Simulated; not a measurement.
**C2H6Cl2FHfN: one molecule under many settings**

How do the results and run time of C2H6Cl2FHfN respond when the settings are drawn wide?

Program: an electronic-structure code, Gaussian basis. Level of theory: the settings change from run to run. These are calculated values, not measurements.

## Step 1: The relaxed structure

An earlier PBE0-D4 in a triple-zeta def2 set relaxation fixed the geometry. Hf takes a core potential in def2 sets; no spin-orbit term is included.

SMILES `C[N](C)[Hf]([F])([Cl])[Cl]`, 13 atoms, charge 0, spin multiplicity 1.

Atoms are counted from 1 here; the program's logs count them from 0.

Bond lengths: C1–N2 1.448 Å, C1–H8 1.097 Å, C1–H9 1.097 Å, C1–H10 1.097 Å, N2–C3 1.443 Å, N2–Hf4 1.989 Å, C3–H11 1.098 Å, C3–H12 1.098 Å, C3–H13 1.092 Å, Hf4–F5 1.897 Å, Hf4–Cl6 2.358 Å, Hf4–Cl7 2.357 Å. Angles: N2–C1–H8 111.3°, N2–C1–H9 111.3°, N2–C1–H10 111.2°, H8–C1–H9 108.6°, H8–C1–H10 107.1°, H9–C1–H10 107.1°, C1–N2–C3 113.7°, C1–N2–Hf4 116.0°, C3–N2–Hf4 130.2°, N2–C3–H11 111.1°, N2–C3–H12 111.1°, N2–C3–H13 110.7°, H11–C3–H12 107.7°, H11–C3–H13 108.0°, H12–C3–H13 108.0°, N2–Hf4–F5 106.2°, N2–Hf4–Cl6 107.4°, N2–Hf4–Cl7 107.4° and more.

## Step 2: B3LYP5/def2-mTZVP

Options: a grid of angular degree 23.

File in.yaml:

```yaml
crystal:
  periodic: [false, false, false]
  atoms:
    - {symbol: C, position_ang: [0.236168, 0.129918, 1.417518]}
    - {symbol: N, position_ang: [0.064962, -0.201812, 0.018306]}
    - {symbol: C, position_ang: [0.420090, -1.563306, -0.303102]}
    - {symbol: Hf, position_ang: [-0.610115, 1.259600, -1.149497]}
    - {symbol: F, position_ang: [-0.727485, 0.528468, -2.895462]}
    - {symbol: Cl, position_ang: [-2.708149, 1.926378, -0.305561]}
    - {symbol: Cl, position_ang: [0.931396, 3.038298, -1.016385]}
    - {symbol: H, position_ang: [-0.393550, -0.501360, 2.056664]}
    - {symbol: H, position_ang: [1.281194, 0.012537, 1.730163]}
    - {symbol: H, position_ang: [-0.044987, 1.171811, 1.615331]}
    - {symbol: H, position_ang: [1.472005, -1.764664, -0.062949]}
    - {symbol: H, position_ang: [-0.194475, -2.275901, 0.261995]}
    - {symbol: H, position_ang: [0.272968, -1.759976, -1.367021]}
basis:
  gaussian: {orbitals: def2-mTZVP, final_grid: {core_spheres: 8, valence_spheres: 7, degree: 23}}
hamiltonian: {xc: {name: B3LYP5}}
output: {forces: true}
```

Run with:

```bash
> dft run in.yaml --threads 2 --pin off --events-out ev --progress --plain --max-ram 22528MiB --backend cpu
```

The program printed:

```text
Functional definition: B3LYP5
  name "B3LYP5"
  cite "Stephens, Devlin, Chabalowski & Frisch, J. Phys. Chem. 98, 11623 (1994) doi:10.1021/j100096a001"
  cite "Becke, Phys. Rev. A 38, 3098 (1988) doi:10.1103/PhysRevA.38.3098"
  cite "Lee, Yang & Parr, Phys. Rev. B 37, 785 (1988) doi:10.1103/PhysRevB.37.785"
  cite "Vosko, Wilk & Nusair, Can. J. Phys. 58, 1200 (1980) doi:10.1139/p80-159"
  parameter a0 = 0.2
  parameter ax = 0.72
  parameter ac = 0.81
  exchange = (1 - a0 - ax)*slater_x + ax*b88_x + a0*exact_x
  correlation = (1 - ac)*vwn5_c + ac*lyp_c
1645 factors; integrals over basis functions are off by at most 1.2e-3 eV
mean field evaluation 1: about -32719.5895 eV, gradient 8.4e1 eV
mean field evaluation 2: about -32640.3809 eV, gradient 2.1e2 eV
mean field evaluation 4: about -32733.6762 eV, gradient 1.2e1 eV
mean field evaluation 8: about -32734.1451 eV, gradient 1.4e0 eV
mean field evaluation 16: about -32734.1495 eV, gradient 1.3e-4 eV
mean field -32734.14950494 eV, -1202.9578063030 hartree, gradient 5.1e-5 eV, S^2 0.000000; 0 other end points of the search recorded, 0 dependent functions left out
the calculation of the forces begins
reference -32734.14981869 eV, -1202.9578178331 hartree; 40, 40 occupied and 134, 134 virtual orbitals, 1645 factors
Total energy: -32734.14981869 eV, -1202.9578178331 hartree
Atom 0 at     0.236168     0.129918     1.417518 Å, force     0.059737     0.080239     0.436209 eV/Å
Atom 1 at     0.064962    -0.201812     0.018306 Å, force    -0.020101     0.033710    -0.057799 eV/Å
Atom 2 at     0.420090    -1.563306    -0.303102 Å, force     0.087141    -0.370093    -0.124896 eV/Å
Atom 3 at    -0.610115     1.259600    -1.149497 Å, force    -0.011918    -0.018320    -0.080292 eV/Å
Atom 4 at    -0.727485     0.528468    -2.895462 Å, force    -0.026018    -0.171799    -0.402546 eV/Å
Atom 5 at    -2.708149     1.926378    -0.305561 Å, force    -0.449931     0.144122     0.155879 eV/Å
Atom 6 at     0.931396     3.038298    -1.016385 Å, force     0.322496     0.381867     0.005370 eV/Å
Atom 7 at    -0.393550    -0.501360     2.056664 Å, force     0.018690     0.023353     0.008215 eV/Å
Atom 8 at     1.281194     0.012537     1.730163 Å, force    -0.024583     0.009773     0.015363 eV/Å
Atom 9 at    -0.044987     1.171811     1.615331 Å, force     0.026704    -0.058781     0.044224 eV/Å
Atom 10 at     1.472005    -1.764664    -0.062949 Å, force    -0.016791    -0.017000    -0.013823 eV/Å
Atom 11 at    -0.194475    -2.275901     0.261995 Å, force     0.018289    -0.006123    -0.020995 eV/Å
Atom 12 at     0.272968    -1.759976    -1.367021 Å, force     0.016286    -0.030948     0.035090 eV/Å
Dipole moment:     0.240075    -0.564089     0.345379 e Å
```

Wall time 6.5 s (2 threads of AMD EPYC 7R13, shared host).

Largest force 0.500 eV/Å, dipole 3.38 D.

## Step 3: r2SCAN50/def2-TZVPP

Options: a point charge of 2.00 e beside it, D4 dispersion.

in.yaml, as its differences from that of step 2:

```diff
@@ -17,4 +17,3 @@
 basis:
-  gaussian: {orbitals: def2-mTZVP, final_grid: {core_spheres: 8, valence_spheres: 7, degree: 23}}
-hamiltonian: {xc: {name: B3LYP5}}
-output: {forces: true}
+  gaussian: {orbitals: def2-TZVPP, point_charges: [{charge: 2.00, position_ang: [4.859, 0.495, 0.728]}]}
+hamiltonian: {xc: {name: r2SCAN50}, dispersion: d4}
```

Run with:

```bash
> dft run in.yaml --threads 2 --pin off --events-out ev --progress --plain --max-ram 22528MiB --backend cuda --devices 0, --max-vram 18GiB
```

The program printed:

```text
Functional definition: r2SCAN50
  name "r2SCAN50"
  cite "Bursch, Neugebauer, Ehlert & Grimme, J. Chem. Phys. 156, 134105 (2022) doi:10.1063/5.0086040"
  cite "Furness, Kaplan, Ning, Perdew & Sun, J. Phys. Chem. Lett. 11, 8208 (2020) doi:10.1021/acs.jpclett.0c02405"
  cite "Furness, Kaplan, Ning, Perdew & Sun, J. Phys. Chem. Lett. 11, 9248 (2020) doi:10.1021/acs.jpclett.0c03077"
  parent r2scan
  parameter a = 0.5
  parameter k0 = 0.174
  parameter k1 = 0.065
  parameter a1 = 4.9479
  exchange = (1 - a)*r2scan_x(k0 = k0, k1 = k1, a1 = a1) + a*exact_x
  correlation = r2scan_c
2279 factors; their error is unknown
mean field evaluation 1: about -32725.6678 eV, gradient 6.4e1 eV
mean field evaluation 2: about -32716.7292 eV, gradient 9.4e1 eV
mean field evaluation 4: about -32733.9527 eV, gradient 2.8e0 eV
mean field evaluation 8: about -32733.9673 eV, gradient 8.2e-2 eV
mean field evaluation 16: about -32734.1652 eV, gradient 1.8e-4 eV
mean field -32734.16517835 eV, -1202.9583822902 hartree, gradient 1.6e-5 eV, S^2 0.000000; 0 other end points of the search recorded, 0 dependent functions left out
reference -32734.16518756 eV, -1202.9583826289 hartree; 40, 40 occupied and 308, 308 virtual orbitals, 2279 factors
Total energy: -32734.28911612 eV, -1202.9629369194 hartree
```

It took 3.5 s on 1 × H100 (card shared with other runs) with 2 threads of AMD EPYC 7R13, shared host.

## Step 4: BLYP/def2-TZVPD

This run has multiplicity 3, finite nuclei.

in.yaml, as its differences from that of step 3:

```diff
@@ -17,3 +17,5 @@
 basis:
-  gaussian: {orbitals: def2-TZVPP, point_charges: [{charge: 2.00, position_ang: [4.859, 0.495, 0.728]}]}
-hamiltonian: {xc: {name: r2SCAN50}, dispersion: d4}
+  gaussian: {orbitals: def2-TZVPD, nuclear_model: gaussian}
+magnetization: {spin_polarized: true, initial_magnetization: 2}
+hamiltonian: {xc: {name: BLYP}}
+output: {forces: true}
```

The command is unchanged.

The program printed:

```text
Functional definition: BLYP
  name "BLYP"
  cite "Becke, Phys. Rev. A 38, 3098 (1988) doi:10.1103/PhysRevA.38.3098"
  cite "Lee, Yang & Parr, Phys. Rev. B 37, 785 (1988) doi:10.1103/PhysRevB.37.785"
  parameter beta = 0.0042
  parameter a = 0.04918
  parameter b = 0.132
  parameter c = 0.2533
  parameter d = 0.349
  exchange = b88_x(beta = beta)
  correlation = lyp_c(a = a, b = b, c = c, d = d)
1957 factors; their error is unknown
mean field evaluation 1: about -32709.5997 eV, gradient 7.3e1 eV
mean field evaluation 2: about -32389.5455 eV, gradient 2.1e2 eV
mean field evaluation 4: about -32723.4799 eV, gradient 4.7e1 eV
mean field evaluation 8: about -32734.9474 eV, gradient 3.0e0 eV
mean field evaluation 16: about -32734.9576 eV, gradient 3.2e-2 eV
mean field evaluation 32: about -32734.9576 eV, gradient 9.1e-6 eV
mean field evaluation 64: about -32734.5354 eV, gradient 4.4e0 eV
mean field evaluation 96: about -32734.3459 eV, gradient 3.6e-1 eV
mean field -32734.95763499 eV, -1202.9875045345 hartree, gradient 9.1e-6 eV, S^2 2.003323; 10 other end points of the search recorded, 0 dependent functions left out
the calculation of the forces begins
reference -32734.95810746 eV, -1202.9875218975 hartree; 41, 39 occupied and 299, 301 virtual orbitals, 1957 factors
Total energy: -32734.95810746 eV, -1202.9875218975 hartree
Atom 0 at     0.236168     0.129918     1.417518 Å, force    -0.035644     0.438630     0.509239 eV/Å
Atom 1 at     0.064962    -0.201812     0.018306 Å, force     1.167857    -2.314425     2.345167 eV/Å
Atom 2 at     0.420090    -1.563306    -0.303102 Å, force     0.044233    -0.466439    -0.502187 eV/Å
Atom 3 at    -0.610115     1.259600    -1.149497 Å, force    -1.136239     2.747751    -1.511639 eV/Å
Atom 4 at    -0.727485     0.528468    -2.895462 Å, force    -0.131446    -0.787456    -1.899319 eV/Å
Atom 5 at    -2.708149     1.926378    -0.305561 Å, force    -1.079216     0.247914     0.429386 eV/Å
Atom 6 at     0.931396     3.038298    -1.016385 Å, force     0.843536     0.835590     0.055402 eV/Å
Atom 7 at    -0.393550    -0.501360     2.056664 Å, force    -0.142839    -0.380193     0.227174 eV/Å
Atom 8 at     1.281194     0.012537     1.730163 Å, force     0.392943    -0.215989     0.121474 eV/Å
Atom 9 at    -0.044987     1.171811     1.615331 Å, force    -0.003541    -0.044569    -0.087636 eV/Å
Atom 10 at     1.472005    -1.764664    -0.062949 Å, force     0.158569    -0.033867     0.198633 eV/Å
Atom 11 at    -0.194475    -2.275901     0.261995 Å, force    -0.034273    -0.092875     0.235635 eV/Å
Atom 12 at     0.272968    -1.759976    -1.367021 Å, force    -0.043940     0.065928    -0.121331 eV/Å
Dipole moment:     0.465998    -1.122336     0.625105 e Å
```

It took 15 s on 1 × H100 (card shared with other runs) with 2 threads of AMD EPYC 7R13, shared host; peak host memory 1.1 GiB.

Largest force 3.496 eV/Å, dipole 6.56 D, ⟨S²⟩ 2.003.

## Step 5: wB97X-V/def2-mTZVP

Set apart from the defaults: charge -1, multiplicity 2, the search for lower states set to off.

in.yaml, as its differences from that of step 4:

```diff
@@ -17,5 +17,6 @@
 basis:
-  gaussian: {orbitals: def2-TZVPD, nuclear_model: gaussian}
-magnetization: {spin_polarized: true, initial_magnetization: 2}
-hamiltonian: {xc: {name: BLYP}}
-output: {forces: true}
+  gaussian: {orbitals: def2-mTZVP}
+total_charge: -1
+magnetization: {spin_polarized: true, initial_magnetization: 1}
+hamiltonian: {xc: {name: wB97X-V}}
+scf: {lower_state_search: off}
```

Run with:

```bash
> dft run in.yaml --threads 2 --pin off --events-out ev --progress --plain --max-ram 22528MiB --backend cpu
```

The program printed:

```text
Functional definition: wB97X-V
  name "wB97X-V"
  cite "Mardirossian & Head-Gordon, Phys. Chem. Chem. Phys. 16, 9904 (2014) doi:10.1039/C3CP54374A"
  cite "Becke, J. Chem. Phys. 107, 8554 (1997) doi:10.1063/1.475007"
  cite "Vydrov & Van Voorhis, J. Chem. Phys. 133, 244103 (2010) doi:10.1063/1.3521275"
  parameter omega = 0.3/bohr
  parameter cx = 0.167
  parameter cx1 = 0.603
  parameter cx2 = 1.194
  parameter css0 = 0.556
  parameter css1 = -0.257
  parameter cos0 = 1.219
  parameter cos1 = -1.850
  parameter b = 6.0
  parameter c = 0.01
  exchange = spin_sum(e_x_unif_sr(omega)*poly(b97_u_x, 1 - cx, cx1, cx2)) + cx*exact_x_sr(omega) + exact_x_lr(omega)
  correlation = spin_sum(e_c_pw_same_spin*poly(b97_u_same, css0, css1))
      + integral(e_c_pw_opposite_spin*poly(b97_u_opposite, cos0, cos1)) + vv10(b, c)
these checks for a lower state are left out or cut short: stability, starts, cluster_reference, orbital_swaps, neighbouring_geometries, increment
1645 factors; integrals over basis functions are off by at most 1.2e-3 eV
451 factors; integrals over basis functions are off by at most 5.6e-6 eV
mean field evaluation 1: about -32727.7146 eV, gradient 3.2e1 eV
mean field evaluation 2: about -32725.5401 eV, gradient 4.4e1 eV
mean field evaluation 4: about -32732.8985 eV, gradient 1.8e0 eV
mean field evaluation 8: about -32733.1197 eV, gradient 4.6e-1 eV
mean field evaluation 16: about -32733.8379 eV, gradient 3.2e-1 eV
mean field -32733.85017189 eV, -1202.9468060165 hartree, gradient 1.6e-6 eV, S^2 0.751503; 0 other end points of the search recorded, 0 dependent functions left out
reference -32733.85016971 eV, -1202.9468059363 hartree; 41, 40 occupied and 133, 134 virtual orbitals, 1645 factors
Total energy: -32733.85016971 eV, -1202.9468059363 hartree
Checks for a lower state left out: stability, starts, cluster_reference, orbital_swaps, neighbouring_geometries, increment
```

It took 30 s on 2 threads of AMD EPYC 7R13, shared host.

⟨S²⟩ 0.752.

## Step 6: rPW86-PBE/def2-TZVPP

Options: unrestricted orbitals, atoms shaken by 0.15 Å, high accuracy.

File in.yaml:

```yaml
crystal:
  periodic: [false, false, false]
  atoms:
    - {symbol: C, position_ang: [0.327961, 0.181786, 1.420336]}
    - {symbol: N, position_ang: [0.016378, -0.005733, 0.012554]}
    - {symbol: C, position_ang: [0.381051, -1.734044, -0.036171]}
    - {symbol: Hf, position_ang: [-0.576659, 1.085466, -1.265900]}
    - {symbol: F, position_ang: [-0.828057, 0.645886, -2.916397]}
    - {symbol: Cl, position_ang: [-3.043003, 1.850350, -0.001347]}
    - {symbol: Cl, position_ang: [0.934472, 2.793347, -0.913803]}
    - {symbol: H, position_ang: [-0.461175, -0.651701, 1.967826]}
    - {symbol: H, position_ang: [1.307379, -0.173652, 1.675904]}
    - {symbol: H, position_ang: [-0.253961, 1.046236, 1.512789]}
    - {symbol: H, position_ang: [1.607120, -1.837821, 0.140932]}
    - {symbol: H, position_ang: [-0.121848, -2.045197, 0.260704]}
    - {symbol: H, position_ang: [0.295829, -1.696772, -1.344262]}
basis:
  gaussian: {orbitals: def2-TZVPP}
magnetization: {spin_polarized: true, initial_magnetization: 0}
hamiltonian: {xc: {name: rPW86-PBE}}
accuracy: high
output: {forces: true}
```

Run with:

```bash
> dft run in.yaml --threads 2 --pin off --events-out ev --progress --plain --max-ram 22528MiB --backend cuda --devices 0, --max-vram 18GiB
```

The program printed:

```text
Functional definition: rPW86-PBE
  name "rPW86-PBE"
  cite "Murray, Lee & Langreth, J. Chem. Theory Comput. 5, 2754 (2009) doi:10.1021/ct900365q"
  cite "Perdew, Burke & Ernzerhof, Phys. Rev. Lett. 77, 3865 (1996) doi:10.1103/PhysRevLett.77.3865"
  parent pbe
  exchange = rpw86_x
  correlation = pbe_c
5992 factors; integrals over basis functions are off by at most 9.7e-6 eV
mean field evaluation 1: about -32742.8621 eV, gradient 7.2e1 eV
mean field evaluation 2: about -32571.4724 eV, gradient 1.9e2 eV
mean field evaluation 4: about -32762.5862 eV, gradient 2.3e1 eV
mean field evaluation 8: about -32764.6653 eV, gradient 4.9e-1 eV
mean field evaluation 16: about -32764.6713 eV, gradient 8.3e-4 eV
mean field -32764.67133225 eV, -1204.0794627683 hartree, gradient 4.5e-8 eV, S^2 0.000000; 0 other end points of the search recorded, 0 dependent functions left out
the calculation of the forces begins
reference -32764.67134940 eV, -1204.0794633985 hartree; 40, 40 occupied and 308, 308 virtual orbitals, 5992 factors
Total energy: -32764.67134940 eV, -1204.0794633985 hartree
Atom 0 at     0.327961     0.181786     1.420336 Å, force    -4.246019    -3.239094     0.305577 eV/Å
Atom 1 at     0.016378    -0.005733     0.012554 Å, force     4.201427   -10.073093     5.047282 eV/Å
Atom 2 at     0.381051    -1.734044    -0.036171 Å, force    47.780685    31.782078   -33.196045 eV/Å
Atom 3 at    -0.576659     1.085466    -1.265900 Å, force    -4.497324     8.112004     3.986598 eV/Å
Atom 4 at    -0.828057     0.645886    -2.916397 Å, force    -0.827647    -2.855287    -7.953079 eV/Å
Atom 5 at    -3.043003     1.850350    -0.001347 Å, force     1.932370    -0.606336    -1.051205 eV/Å
Atom 6 at     0.934472     2.793347    -0.913803 Å, force     0.820636     1.092388    -0.132380 eV/Å
Atom 7 at    -0.461175    -0.651701     1.967826 Å, force     2.030113     2.002506    -0.744009 eV/Å
Atom 8 at     1.307379    -0.173652     1.675904 Å, force     0.751987     1.054016     0.497631 eV/Å
Atom 9 at    -0.253961     1.046236     1.512789 Å, force     0.557542     2.364614     2.192199 eV/Å
Atom 10 at     1.607120    -1.837821     0.140932 Å, force    -3.732436     0.062276     0.074016 eV/Å
Atom 11 at    -0.121848    -2.045197     0.260704 Å, force   -44.986157   -28.317045    27.318292 eV/Å
Atom 12 at     0.295829    -1.696772    -1.344262 Å, force     0.214823    -1.379027     3.655122 eV/Å
Dipole moment:     0.905725    -1.014275    -0.035816 e Å
```

Run time: 20 s. Hardware: 1 × H100 (card shared with other runs) with 2 threads of AMD EPYC 7R13, shared host; peak host memory 2 GiB.

Largest force 66.295 eV/Å, dipole 6.53 D, ⟨S²⟩ 0.000.

## Step 7: wB97/def2-TZVPP

File in.yaml:

```yaml
crystal:
  periodic: [false, false, false]
  atoms:
    - {symbol: C, position_ang: [0.236168, 0.129918, 1.417518]}
    - {symbol: N, position_ang: [0.064962, -0.201812, 0.018306]}
    - {symbol: C, position_ang: [0.420090, -1.563306, -0.303102]}
    - {symbol: Hf, position_ang: [-0.610115, 1.259600, -1.149497]}
    - {symbol: F, position_ang: [-0.727485, 0.528468, -2.895462]}
    - {symbol: Cl, position_ang: [-2.708149, 1.926378, -0.305561]}
    - {symbol: Cl, position_ang: [0.931396, 3.038298, -1.016385]}
    - {symbol: H, position_ang: [-0.393550, -0.501360, 2.056664]}
    - {symbol: H, position_ang: [1.281194, 0.012537, 1.730163]}
    - {symbol: H, position_ang: [-0.044987, 1.171811, 1.615331]}
    - {symbol: H, position_ang: [1.472005, -1.764664, -0.062949]}
    - {symbol: H, position_ang: [-0.194475, -2.275901, 0.261995]}
    - {symbol: H, position_ang: [0.272968, -1.759976, -1.367021]}
basis:
  gaussian: {orbitals: def2-TZVPP}
hamiltonian: {xc: {name: wB97}}
```

Same command.

The program printed:

```text
Functional definition: wB97
  name "wB97"
  cite "Chai & Head-Gordon, J. Chem. Phys. 128, 084106 (2008) doi:10.1063/1.2834918"
  cite "Becke, J. Chem. Phys. 107, 8554 (1997) doi:10.1063/1.475007"
  parameter omega = 0.4/bohr
  parameter cx1 = 1.13116
  parameter cx2 = -2.74915
  parameter cx3 = 12.0900
  parameter cx4 = -5.71642
  parameter css1 = -2.55352
  parameter css2 = 11.8926
  parameter css3 = -26.9452
  parameter css4 = 17.0927
  parameter cos1 = 3.99051
  parameter cos2 = -17.0066
  parameter cos3 = 1.07292
  parameter cos4 = 8.88211
  # The coefficients of nought are those of the uniform gas.
  exchange = spin_sum(e_x_unif_sr(omega)*poly(b97_u_x, 1, cx1, cx2, cx3, cx4)) + exact_x_lr(omega)
  correlation = spin_sum(e_c_pw_same_spin*poly(b97_u_same, 1, css1, css2, css3, css4))
      + integral(e_c_pw_opposite_spin*poly(b97_u_opposite, 1, cos1, cos2, cos3, cos4))
1971 factors; their error is unknown
560 factors; integrals over basis functions are off by at most 2.1e-5 eV
mean field evaluation 1: about -32733.4142 eV, gradient 6.3e1 eV
mean field evaluation 2: about -32728.5001 eV, gradient 8.7e1 eV
mean field evaluation 4: about -32741.4422 eV, gradient 2.8e0 eV
mean field evaluation 8: about -32741.4598 eV, gradient 1.1e-1 eV
mean field evaluation 16: about -32741.4164 eV, gradient 3.1e-4 eV
mean field -32741.41643095 eV, -1203.2248609083 hartree, gradient 3.0e-5 eV, S^2 0.000000; 0 other end points of the search recorded, 0 dependent functions left out
reference -32741.41641781 eV, -1203.2248604255 hartree; 40, 40 occupied and 308, 308 virtual orbitals, 1971 factors
Total energy: -32741.41641781 eV, -1203.2248604255 hartree
```

Wall time 3.6 s (1 × H100 (card shared with other runs) with 2 threads of AMD EPYC 7R13, shared host); peak host memory 1 GiB.

[end of part 1 of 2]
